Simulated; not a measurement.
# HgPt: energy over two strains, part 2 of 2

How does the energy of HgPt (P4/mmm, No. 123; 2 atoms in the cell) change over two coordinates at once? A grid of runs gives the map.

DFT LDA, scalar-relativistic, plane waves, PAW.

## Step 7: Point (−2.7 %, 0.0 %)

Input file input.yaml:

```yaml
crystal:
  lattice:
    - [2.9530327873, 0.0, -0.0394229877]
    - [0.0, 2.9530327873, 0.0]
    - [-0.0512454984, 0.0, 3.838614111]
  atoms:
    - { symbol: Hg, position: [0.0, 0.0, 0.0] }
    - { symbol: Pt, position: [0.5, 0.5, 0.5] }
basis:
  ecutwfc: 420
kpoints:
  mp_grid: { grid: [16, 16, 12] }
hamiltonian:
  xc: lda
scf:
  occupations: { method: gaussian, width: 0.15 }
output:
  forces: true
  stress: true
  eigenvalues: true
```

Launch:

```
dft run input.yaml --threads 1 --pin off --max-ram 2048MiB --backend cpu --events-out ev --progress --plain --runs-dir out
```

Output (excerpt; [...] marks lines left out):

```text
Warning: RAYON_NUM_THREADS=1 ignored (pool sized by the plan → 1); use --threads N
[...]
Pseudopotentials: kind: paw
Pseudopotential: Hg, paw, valence charge 20, recommended cutoff 420 eV (normal), Hg.paw
Pseudopotential: Pt, paw, valence charge 18, recommended cutoff 420 eV (normal), Pt.paw
Functional definition: SPW92
[...]
Crystal: 2 atoms, lattice volume = 33.468 Å³
Basis set: ecut = 420 eV, 635 PW (Γ)
Bands: 23, of which v1, the nominal top of the filled ones, is band 19 counted from 1 (18 counted from 0)
Symmetry: 4 space group operations
Space group: P2/m (ITA 10), of the structure as read, at distance tolerance 3.2e-5 Å
k-points: 882 of 3072
[...]
SCF iter   1: F=—  HF=-25767.522939 eV  |F-HF|=—  |Δ(HF+E_count)|=         —  Δρ=1.01e-2  dr2=3.45e-2  ethr=1.77e-3  ⟨swp⟩=5.0  Hψ=75142  notcnv=0
[...]
SCF iter   7: F=-25767.515587 eV  HF=-25767.515587 eV  |F-HF|=5.41e-9  |Δ(HF+E_count)|=   5.32e-8  Δρ=6.70e-6  dr2=1.30e-8  ethr=2.63e-10  ⟨swp⟩=4.9  Hψ=74457  notcnv=0
[...]
SCF converged after 7 iterations
Free energy (F): -25767.515587 eV
[...]
E sigma→0 (E₀):  -25767.512705 eV
Entropy (-TS):   -0.005763 eV (-2.881 meV/atom)
Fermi energy:    21.251122 eV
[...]
--- Forces (eV/Å), atoms counted from 1 ---
  atom   1  Hg     0.00000000     0.00000000    -0.00000000
  atom   2  Pt     0.00000000     0.00000000     0.00000000
[...]
--- Stress (GPa, compression-positive) ---
        0.031189      -0.000000       1.234685
       -0.000000       0.117557      -0.000000
        1.234685      -0.000000       0.342793
  P = ⅓ Tr σ = 0.1638 GPa (1.638 kbar)
--- Band table (eV; the first three rows and the last of 882) ---
  k-point 0: bands = ["-94.1358", "-76.8355", "-42.4304", "-42.4243", "-42.4151", "-31.0117", "-30.9208", "-30.9178", "10.4430", "12.3764", "12.5656", "14.1360", "14.1420", "14.8378", "17.2249", "18.1796", "20.0674", "20.0726", "20.3589", "22.6303", "27.8988", "29.6120", "29.6203"]
[...]
```

Wall time 23 s (1 thread of Arm Neoverse V2, shared host); peak memory 0.72 GiB.

That is 1.7 meV/atom from the zero.

## Step 8: Point (−8.0 %, 0.0 %)

Changes to input.yaml since step 7:

```diff
@@ -2,5 +2,5 @@
   lattice:
-    - [2.9530327873, 0.0, -0.0394229877]
+    - [2.9530327873, 0.0, -0.1181213115]
     - [0.0, 2.9530327873, 0.0]
-    - [-0.0512454984, 0.0, 3.838614111]
+    - [-0.1535445644, 0.0, 3.838614111]
   atoms:
@@ -20 +20,5 @@
   eigenvalues: true
+  write_density: true
+  write_potential: true
+  elf: true
+  volumetric_format: npy
```

Launch:

```
dft run input.yaml --threads 1 --pin off --max-ram 2048MiB --backend cpu --events-out ev --progress --plain --runs-dir out
```

Output (excerpt; [...] marks lines left out):

```text
[...]
SCF converged after 7 iterations
Free energy (F): -25767.485129 eV
[...]
E sigma→0 (E₀):  -25767.482624 eV
Entropy (-TS):   -0.005010 eV (-2.505 meV/atom)
Fermi energy:    21.272011 eV
[...]
--- Forces (eV/Å), atoms counted from 1 ---
  atom   1  Hg     0.00000000     0.00000000    -0.00000000
  atom   2  Pt     0.00000000     0.00000000     0.00000000
[...]
--- Stress (GPa, compression-positive) ---
        0.715705      -0.000000       4.283743
       -0.000000       1.480007       0.000000
        4.283742       0.000000       2.218411
  P = ⅓ Tr σ = 1.4714 GPa (14.714 kbar)
--- Band table (eV; the first three rows and the last of 882) ---
  k-point 0: bands = ["-94.1075", "-76.8076", "-42.4158", "-42.3977", "-42.3743", "-31.0011", "-30.8953", "-30.8750", "10.4620", "12.3933", "12.5844", "14.0848", "14.1351", "14.8887", "17.3005", "18.2256", "20.0697", "20.1136", "20.4215", "22.7064", "28.0477", "29.6469", "29.7208"]
[...]
```

Run time: 31 s. Hardware: 1 thread of Arm Neoverse V2, shared host; peak memory 0.7 GiB.

Density in a lattice plane of the grid's cell (edges 2.96 and 3.84 Å, at 0.000 of the third edge), which holds Hg.

Ten even steps from ' ' (0.12 e/Å³) to '@' (17.39 e/Å³):
```
%%##**==::                ..::==**%%
**++==::..                  ..--==++
----::..                    ....::--
....                            ....
                                    
                                    
                                    
                                    
                                    
                                    
                                    
                                    
                                    
                                    
                                    
......                            ..
----::....                    ..::--
**++==--..                  ..::==++
%%%%**==::..                ::==**##
@@@@##==::..              ..::==##@@
```
Columns run along the first of these edges and rows up along the second, over one cell in 18 and 20 even steps from the bottom left corner. Atoms in the plane (fractional): Hg at (0.00, 0.00).

ELF in the same plane.

Values, 12 rows by 10 columns:
```
0.63 0.55 0.47 0.35 0.21 0.18 0.23 0.37 0.49 0.57
0.50 0.46 0.38 0.26 0.20 0.19 0.22 0.29 0.40 0.47
0.35 0.31 0.24 0.21 0.20 0.21 0.23 0.24 0.27 0.32
0.21 0.20 0.19 0.20 0.22 0.24 0.24 0.23 0.22 0.22
0.14 0.14 0.17 0.21 0.25 0.26 0.26 0.23 0.19 0.16
0.11 0.13 0.17 0.22 0.26 0.28 0.26 0.22 0.17 0.13
0.14 0.16 0.19 0.23 0.26 0.26 0.25 0.21 0.17 0.14
0.21 0.22 0.22 0.23 0.24 0.24 0.22 0.20 0.19 0.20
0.35 0.32 0.27 0.24 0.23 0.21 0.20 0.21 0.24 0.31
0.50 0.47 0.40 0.29 0.22 0.19 0.20 0.26 0.38 0.46
0.63 0.57 0.49 0.37 0.23 0.18 0.21 0.35 0.47 0.55
0.78 0.64 0.51 0.40 0.23 0.17 0.23 0.40 0.51 0.64
```
Columns run along the first of these edges and rows up along the second, over one cell in 10 and 12 even steps from the bottom left corner. Atoms in the plane (fractional): Hg at (0.00, 0.00).

Both are smooth fields of the valence electrons: close to the nuclei they are not physical.

On the map this point reads 16.9 meV/atom.

## Step 9: Point (−5.3 %, −5.3 %)

Input file input.yaml:

```yaml
crystal:
  lattice:
    - [2.9530327873, 0.0, -0.0786983238]
    - [0.0, 2.9530327873, -0.0786983238]
    - [-0.1022990661, -0.1022990661, 3.838614111]
  atoms:
    - { symbol: Hg, position: [0.0, 0.0, 0.0] }
    - { symbol: Pt, position: [0.5, 0.5, 0.5] }
basis:
  ecutwfc: 420
kpoints:
  mp_grid: { grid: [16, 16, 12] }
hamiltonian:
  xc: lda
scf:
  occupations: { method: gaussian, width: 0.15 }
output:
  forces: true
  stress: true
  eigenvalues: true
```

Launch:

```
dft run input.yaml --threads 1 --pin off --max-ram 2048MiB --backend cpu --events-out ev --progress --plain --runs-dir out
```

Output (excerpt; [...] marks lines left out):

```text
[...]
SCF converged after 7 iterations
Free energy (F): -25767.487242 eV
[...]
E sigma→0 (E₀):  -25767.484114 eV
Entropy (-TS):   -0.006255 eV (-3.127 meV/atom)
Fermi energy:    21.276602 eV
[...]
--- Forces (eV/Å), atoms counted from 1 ---
  atom   1  Hg     0.00000000     0.00000000     0.00000000
  atom   2  Pt     0.00000000    -0.00000000     0.00000000
[...]
--- Stress (GPa, compression-positive) ---
        0.964421       1.284575       3.023099
        1.284575       0.964421       3.023099
        3.023098       3.023098       1.996723
  P = ⅓ Tr σ = 1.3085 GPa (13.085 kbar)
--- Band table (eV; the first three rows and the last of 826) ---
  k-point 0: bands = ["-94.1117", "-76.8113", "-42.4204", "-42.3987", "-42.3807", "-31.0026", "-30.8963", "-30.8831", "10.4597", "12.3922", "12.5805", "14.0815", "14.1444", "14.8821", "17.2909", "18.2206", "20.0820", "20.0963", "20.4105", "22.6969", "28.0300", "29.6656", "29.6853"]
[...]
```

Run time: 21 s. Hardware: 1 thread of Arm Neoverse V2, shared host; peak memory 0.69 GiB.

That is 15.9 meV/atom from the zero.

## Step 10: Point (−5.3 %, 0.0 %)

Changes to input.yaml since step 9:

```diff
@@ -3,4 +3,4 @@
     - [2.9530327873, 0.0, -0.0786983238]
-    - [0.0, 2.9530327873, -0.0786983238]
-    - [-0.1022990661, -0.1022990661, 3.838614111]
+    - [0.0, 2.9530327873, 0.0]
+    - [-0.1022990661, 0.0, 3.838614111]
   atoms:
@@ -20 +20,5 @@
   eigenvalues: true
+  write_density: true
+  write_potential: true
+  elf: true
+  volumetric_format: npy
```

Launch:

```
dft run input.yaml --threads 1 --pin off --max-ram 2048MiB --backend cpu --events-out ev --progress --plain --runs-dir out
```

Output (excerpt; [...] marks lines left out):

```text
[...]
SCF converged after 7 iterations
Free energy (F): -25767.504745 eV
[...]
E sigma→0 (E₀):  -25767.502310 eV
Entropy (-TS):   -0.004869 eV (-2.435 meV/atom)
Fermi energy:    21.253637 eV
[...]
--- Forces (eV/Å), atoms counted from 1 ---
  atom   1  Hg     0.00000000     0.00000000    -0.00000000
  atom   2  Pt     0.00000000     0.00000000    -0.00000000
[...]
--- Stress (GPa, compression-positive) ---
        0.287001      -0.000000       2.685947
       -0.000000       0.628432       0.000000
        2.685947       0.000000       1.049312
  P = ⅓ Tr σ = 0.6549 GPa (6.549 kbar)
--- Band table (eV; the first three rows and the last of 882) ---
  k-point 0: bands = ["-94.1250", "-76.8250", "-42.4265", "-42.4142", "-42.3979", "-31.0086", "-30.9111", "-30.9008", "10.4500", "12.3829", "12.5726", "14.1162", "14.1394", "14.8577", "17.2534", "18.1969", "20.0682", "20.0884", "20.3822", "22.6587", "27.9546", "29.6251", "29.6579"]
[...]
```

Wall time 31 s (1 thread of Arm Neoverse V2, shared host); peak memory 0.71 GiB.

Energy on the map's scale: 7.1 meV/atom.

## Step 11: Energy over the grid

10 points were computed, 39 more follow by symmetry. Energies in meV/atom, from the relaxed crystal:

```csv
"engineering shear strain yz (%) ↓, engineering shear strain xz (%) →",−8.0,−5.3,−2.7,0.0,2.7,5.3,8.0
8.0,38.5,26.6,19.4,16.9,19.4,26.6,38.5
5.3,26.6,15.9,9.3,7.1,9.3,15.9,26.6
2.7,19.4,9.3,3.6,1.7,3.6,9.3,19.4
0.0,16.9,7.1,1.7,0.0,1.7,7.1,16.9
−2.7,19.4,9.3,3.6,1.7,3.6,9.3,19.4
−5.3,26.6,15.9,9.3,7.1,9.3,15.9,26.6
−8.0,38.5,26.6,19.4,16.9,19.4,26.6,38.5
```

On the same grid, pressure (GPa):

| engineering shear strain yz (%) ↓, engineering shear strain xz (%) → | −8.0 | −5.3 | −2.7 | 0.0 | 2.7 | 5.3 | 8.0 |
| --- | --- | --- | --- | --- | --- | --- | --- |
| 8.0 | 2.99 | 2.14 | 1.64 | 1.47 | 1.64 | 2.14 | 2.99 |
| 5.3 | 2.14 | 1.31 | 0.82 | 0.66 | 0.82 | 1.31 | 2.14 |
| 2.7 | 1.64 | 0.82 | 0.33 | 0.16 | 0.33 | 0.82 | 1.64 |
| 0.0 | 1.47 | 0.66 | 0.16 | 0.00 | 0.16 | 0.66 | 1.47 |
| −2.7 | 1.64 | 0.82 | 0.33 | 0.16 | 0.33 | 0.82 | 1.64 |
| −5.3 | 2.14 | 1.31 | 0.82 | 0.66 | 0.82 | 1.31 | 2.14 |
| −8.0 | 2.99 | 2.14 | 1.64 | 1.47 | 1.64 | 2.14 | 2.99 |

## Step 12: Summary of results

What follows sums up all 2 parts.

```
              quantity                                                                         value
          lowest point                                                  (0.0 %, 0.0 %), 0.0 meV/atom
highest computed point                              (−8.0 %, −8.0 %), 38.5 meV/atom above the lowest
        pressure (GPa)  0.00 at (0.0 %, 0.0 %) to 2.99 at (−8.0 %, −8.0 %); 0.00 at the lowest point
   time for all points                                              4.7 min on 1 thread, shared host
```

**Reading.** The lowest computed point is at (0.0 %, 0.0 %), which is the relaxed crystal itself. No other kind of well shows on this grid. The highest computed point, (−8.0 %, −8.0 %), lies 38.5 meV/atom above the lowest. Round the minimum the two coordinates are nearly uncoupled. Spin-orbit coupling is left out for Hg, Pt.
